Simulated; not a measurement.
# MoS2: a line through a two-coordinate scan, part 2 of 2

One line of a two-coordinate grid on MoS₂ (P6_3/mmc, No. 194; 6 atoms in the cell): amplitude of mode 16 (430 cm⁻¹) is varied, at amplitude of mode 10 (299 cm⁻¹) = −0.103 Å.

DFT LDA+D3(BJ), scalar-relativistic, plane waves, PAW. Earlier steps stand in the parts before.

**8. The run at (−0.103 Å, 0.02 Å)**

input.yaml

```yaml
crystal:
  lattice:
    - [3.0847526027, 0.0, 0.0]
    - [-1.5423763013, 2.6714741183, 0.0]
    - [0.0, 0.0, 11.4813913446]
  atoms:
    - { symbol: Mo, position: [0.3333333333, 0.6666666667, 0.25] }
    - { symbol: Mo, position: [0.6666666667, 0.3333333333, 0.75] }
    - { symbol: S, position: [0.3140555871, 0.6281111743, 0.615985234] }
    - { symbol: S, position: [0.6473889205, 0.294777841, 0.115985234] }
    - { symbol: S, position: [0.3526110795, 0.705222159, 0.884014766] }
    - { symbol: S, position: [0.6859444129, 0.3718888257, 0.384014766] }
basis:
  ecutwfc: 420
kpoints:
  mp_grid: { grid: [12, 12, 4] }
hamiltonian:
  xc: lda
  pseudopotentials: { kind: paw, paw: { folder: soft_1 } }
  dispersion: d3bj
scf:
  occupations: { method: gaussian, width: 0.05 }
output:
  forces: true
  stress: true
  eigenvalues: true
```

Launch:

```sh
> dft run input.yaml --threads 2 --pin off --max-ram 4096MiB --backend cpu --events-out ev --progress --plain --runs-dir out
```

What it wrote, shortened:

```text
Warning: <dir> the record states the generating functional pbe (its physics header spells it `PBE`), which answers neither for hamiltonian.xc's functional nor for the lda family's — results may be inconsistent (PPs are generated against a specific XC)
[...]
Warning: the engine holds no damping parameters fitted to this dispersion correction and functional, so the run takes those fitted to pbe (hamiltonian.dispersion, under Limitations)
Warning: RAYON_NUM_THREADS=2 ignored (pool sized by the plan → 2); use --threads N
[...]
Pseudopotentials: kind: paw
Pseudopotential: Mo, paw, valence charge 14, recommended cutoff 420 eV (normal), <dir>
Pseudopotential: S, paw, valence charge 6, recommended cutoff 420 eV (normal), <dir>
Functional definition: SPW92
[...]
Crystal: 6 atoms, lattice volume = 94.616 Å³
Basis set: ecut = 420 eV, 1863 PW (Γ)
Bands: 32, of which v1, the nominal top of the filled ones, is band 26 counted from 1 (25 counted from 0)
Symmetry: 4 space group operations
Space group: C2/m (ITA 12), of the structure as read, at distance tolerance 4.6e-5 Å
k-points: 164 of 576
[...]
SCF iter   1: F=—  HF=-13174.072377 eV  |F-HF|=—  |Δ(HF+E_count)|=         —  Δρ=6.25e-2  dr2=4.74e0  ethr=3.10e-3  ⟨swp⟩=9.2  Hψ=29058  notcnv=0
[...]
SCF iter   8: F=-13172.371781 eV  HF=-13172.371781 eV  |F-HF|=1.16e-9  |Δ(HF+E_count)|=   1.35e-8  Δρ=2.03e-6  dr2=4.40e-9  ethr=1.92e-10  ⟨swp⟩=5.0  Hψ=19367  notcnv=0
[...]
SCF converged after 8 iterations
Free energy (F): -13172.371781 eV
[...]
E sigma→0 (E₀):  -13172.371781 eV
Fermi energy:    13.333345 eV
[...]
--- Forces (eV/Å), atoms counted from 1 ---
  atom   1  Mo    -0.00000000    -0.18288314     0.02320279
  atom   2  Mo     0.00000000     0.18288314    -0.02320279
  atom   3  S      0.00000000     1.03418391    -0.57288373
  atom   4  S      0.00000000     1.23313224    -0.59396499
  atom   5  S     -0.00000000    -1.23313224     0.59396499
  atom   6  S     -0.00000000    -1.03418391     0.57288373
[...]
--- Stress (GPa, compression-positive) ---
        2.082685      -0.000000      -0.000000
       -0.000000       2.007733     -10.719194
       -0.000000     -10.719194       5.500650
  P = ⅓ Tr σ = 3.1970 GPa (31.970 kbar)
--- Band table (eV; the first three rows and the last of 164) ---
[...]
```

Wall time 29 s (2 threads of Arm Neoverse N1, shared host); peak memory 0.58 GiB.

On the map this point reads 252 meV.

**9. The run at (−0.103 Å, 0.04 Å)**

input.yaml

```yaml
crystal:
  lattice:
    - [3.0847526027, 0.0, 0.0]
    - [-1.5423763013, 2.6714741183, 0.0]
    - [0.0, 0.0, 11.4813913446]
  atoms:
    - { symbol: Mo, position: [0.3333333333, 0.6666666667, 0.25] }
    - { symbol: Mo, position: [0.6666666667, 0.3333333333, 0.75] }
    - { symbol: S, position: [0.3140555871, 0.6281111743, 0.6177271831] }
    - { symbol: S, position: [0.6473889205, 0.294777841, 0.1177271831] }
    - { symbol: S, position: [0.3526110795, 0.705222159, 0.8822728169] }
    - { symbol: S, position: [0.6859444129, 0.3718888257, 0.3822728169] }
basis:
  ecutwfc: 420
kpoints:
  mp_grid: { grid: [12, 12, 4] }
hamiltonian:
  xc: lda
  pseudopotentials: { kind: paw, paw: { folder: soft_1 } }
  dispersion: d3bj
scf:
  occupations: { method: gaussian, width: 0.05 }
output:
  forces: true
  stress: true
  eigenvalues: true
```

Launch:

```sh
> dft run input.yaml --threads 2 --pin off --max-ram 4096MiB --backend cpu --events-out ev --progress --plain --runs-dir out
```

What it wrote, shortened:

```text
[...]
SCF converged after 8 iterations
Free energy (F): -13172.306353 eV
[...]
E sigma→0 (E₀):  -13172.306353 eV
Fermi energy:    13.385598 eV
[...]
--- Forces (eV/Å), atoms counted from 1 ---
  atom   1  Mo    -0.00000000    -0.19785635     0.02479934
  atom   2  Mo     0.00000000     0.19785635    -0.02479934
  atom   3  S      0.00000000     1.08230220    -1.04444766
  atom   4  S      0.00000000     1.29492443    -1.06719384
  atom   5  S     -0.00000000    -1.29492443     1.06719384
  atom   6  S     -0.00000000    -1.08230220     1.04444766
[...]
--- Stress (GPa, compression-positive) ---
        3.792532      -0.000000      -0.000000
       -0.000000       3.708429     -11.225301
       -0.000000     -11.225301       9.603646
  P = ⅓ Tr σ = 5.7015 GPa (57.015 kbar)
--- Band table (eV; the first three rows and the last of 164) ---
[...]
```

Wall time 27 s (2 threads of Arm Neoverse N1, shared host); peak memory 0.58 GiB.

On the map this point reads 317 meV.

**10. Grid point (−0.103 Å, 0.06 Å)**

input.yaml

```yaml
crystal:
  lattice:
    - [3.0847526027, 0.0, 0.0]
    - [-1.5423763013, 2.6714741183, 0.0]
    - [0.0, 0.0, 11.4813913446]
  atoms:
    - { symbol: Mo, position: [0.3333333333, 0.6666666667, 0.25] }
    - { symbol: Mo, position: [0.6666666667, 0.3333333333, 0.75] }
    - { symbol: S, position: [0.3140555871, 0.6281111743, 0.6194691323] }
    - { symbol: S, position: [0.6473889205, 0.294777841, 0.1194691323] }
    - { symbol: S, position: [0.3526110795, 0.705222159, 0.8805308677] }
    - { symbol: S, position: [0.6859444129, 0.3718888257, 0.3805308677] }
basis:
  ecutwfc: 420
kpoints:
  mp_grid: { grid: [12, 12, 4] }
hamiltonian:
  xc: lda
  pseudopotentials: { kind: paw, paw: { folder: soft_1 } }
  dispersion: d3bj
scf:
  occupations: { method: gaussian, width: 0.05 }
output:
  forces: true
  stress: true
  eigenvalues: true
  write_density: true
  write_potential: true
  elf: true
  volumetric_format: npy
```

Launch:

```sh
> dft run input.yaml --threads 2 --pin off --max-ram 4096MiB --backend cpu --events-out ev --progress --plain --runs-dir out
```

What it wrote, shortened:

```text
Warning: <dir> the record states the generating functional pbe (its physics header spells it `PBE`), which answers neither for hamiltonian.xc's functional nor for the lda family's — results may be inconsistent (PPs are generated against a specific XC)
[...]
Warning: the engine holds no damping parameters fitted to this dispersion correction and functional, so the run takes those fitted to pbe (hamiltonian.dispersion, under Limitations)
Warning: RAYON_NUM_THREADS=2 ignored (pool sized by the plan → 2); use --threads N
[...]
[... 4 set-up lines as earlier in the session ...]
[...]
Crystal: 6 atoms, lattice volume = 94.616 Å³
Basis set: ecut = 420 eV, 1863 PW (Γ)
Bands: 32, of which v1, the nominal top of the filled ones, is band 26 counted from 1 (25 counted from 0)
[... 2 set-up lines as earlier in the session ...]
k-points: 164 of 576
[...]
SCF iter   1: F=—  HF=-13173.890828 eV  |F-HF|=—  |Δ(HF+E_count)|=         —  Δρ=6.32e-2  dr2=4.72e0  ethr=3.10e-3  ⟨swp⟩=9.3  Hψ=29185  notcnv=0
[...]
SCF iter   8: F=-13172.202274 eV  HF=-13172.202274 eV  |F-HF|=8.73e-10  |Δ(HF+E_count)|=   1.01e-8  Δρ=2.09e-6  dr2=4.53e-9  ethr=1.92e-10  ⟨swp⟩=17.8  Hψ=42517  notcnv=0
[...]
SCF converged after 8 iterations
Free energy (F): -13172.202274 eV
[...]
E sigma→0 (E₀):  -13172.202274 eV
Fermi energy:    13.439396 eV
[...]
--- Forces (eV/Å), atoms counted from 1 ---
  atom   1  Mo    -0.00000000    -0.21363293     0.02651524
  atom   2  Mo     0.00000000     0.21363293    -0.02651524
  atom   3  S      0.00000000     1.13253478    -1.53753410
  atom   4  S      0.00000000     1.35972835    -1.56206784
  atom   5  S     -0.00000000    -1.35972835     1.56206784
  atom   6  S     -0.00000000    -1.13253478     1.53753410
[...]
--- Stress (GPa, compression-positive) ---
        5.621571      -0.000000      -0.000000
       -0.000000       5.527466     -11.735915
       -0.000000     -11.735914      13.857269
  P = ⅓ Tr σ = 8.3354 GPa (83.354 kbar)
--- Band table (eV; the first three rows and the last of 164) ---
[...]
```

It took 35 s on 2 threads of Arm Neoverse N1, shared host; peak memory 0.57 GiB.

Axes a, b and c in the maps are those of this run's conventional cell (a, b, c = 5.343, 3.085, 11.481 Å).

Density in a lattice plane of the grid's cell (edges 5.34 and 11.48 Å, at 0.000 of the third edge), which holds Mo and S.

Values in e/Å³, 12 rows by 6 columns:
```
0.06 0.35 1.13 0.66 0.10 0.12
0.12 0.42 1.12 0.90 0.79 0.27
0.19 0.27 0.28 1.06 7.11 1.19
0.12 0.66 1.12 0.59 0.78 0.26
0.06 0.63 1.12 0.38 0.10 0.11
0.02 0.08 0.14 0.08 0.14 0.08
0.06 0.11 0.10 0.38 1.12 0.63
0.12 0.26 0.78 0.59 1.12 0.66
0.19 1.19 7.11 1.06 0.28 0.27
0.12 0.27 0.79 0.90 1.12 0.42
0.06 0.12 0.10 0.66 1.13 0.35
0.02 0.06 0.14 0.12 0.14 0.06
```
Columns run along the first of these edges and rows up along the second, over one cell in 6 and 12 even steps from the bottom left corner. Atoms in the plane (fractional): Mo at (0.33, 0.25), Mo at (0.67, 0.75), S at (0.31, 0.62), S at (0.65, 0.12), S at (0.35, 0.88), S at (0.69, 0.38).

ELF in the same plane.

Ten even steps from ' ' (0.01) to '@' (0.94):
```
    **@@@@@@##..        
  ..####  ==@@++......  
  ::####..++@@--::......
::::==******--++##**....
==--::::....--##--##==::
::--++##****::**##**....
  --%%==..%%##::::......
  --%%--  ##%%::......  
  ::%%@@@@@@++          
    ..--==::  ::==--..  
            ++@@@@@@%%::
    ......::%%##  --%%--
  ......::::##%%..==%%--
::....**##**::****##++--
==::==##--##--....::::--
::....**##++--******==::
  ......::--@@++..####::
    ......++@@==  ####..
          ..##@@@@@@**  
      ::==::..::==::    
```
Columns run along the first of these edges and rows up along the second, over one cell in 12 and 20 even steps from the bottom left corner. Atoms in the plane (fractional): Mo at (0.33, 0.25), Mo at (0.67, 0.75), S at (0.31, 0.62), S at (0.65, 0.12), S at (0.35, 0.88), S at (0.69, 0.38).

Both are smooth fields of the valence electrons: close to the nuclei they are not physical.

Outside the cores ELF peaks at 0.94 beside S, off the lines to its neighbours, 0.8 Å from S; 0.86 on the S–Mo line, 0.8 Å from S.

Energy on the map's scale: 421 meV.

**11. Results**

This closing draws on all 2 parts.

| amplitude of mode 16 (430 cm⁻¹), largest displacement (Å) | step | energy (meV) | slope (meV per Å) | pressure (GPa) | band gap on the k-mesh (eV) | largest force on an atom (eV/Å) |
| --- | --- | --- | --- | --- | --- | --- |
| −0.06 | 3 | 343 | −4415 | −5.6 | 0.278 | 1.49 |
| −0.04 | 4 | 271 | −2845 | −3.6 | 0.310 | 1.28 |
| −0.02 | 5 | 230 | −1198 | −1.4 | 0.338 | 1.16 |
| 0.00 | 6 | 223 | 528 | 0.8 | 0.365 | 1.18 |
| 0.02 | 8 | 252 | 2334 | 3.2 | 0.388 | 1.37 |
| 0.04 | 9 | 317 | 4223 | 5.7 | 0.409 | 1.68 |
| 0.06 | 10 | 421 | 6199 | 8.3 | 0.427 | 2.07 |

Energies count from the relaxed high-symmetry cell. Slopes come from the forces (and the stress, where the cell changes), not from differences of energies.

| run | outcome |
| --- | --- |
| step 7, run with lower_state_search light, ecutwfc left out (against step 6) | 0.0 meV/atom |

What this shows: Of the points computed the energy is lowest at 0.00 Å, 223 meV from the zero. Energies and slopes round the minimum, fitted together, put the minimum at −0.006 Å, with a curvature of about 87000 meV per Å². The highest point computed, at 0.06 Å, lies 198 meV above the lowest. This is one cut through a surface in two coordinates; the map's lowest point lies off it.

These are semilocal Kohn-Sham gaps, which aren't the measured quantity. Such gaps usually fall short of the measured ones.
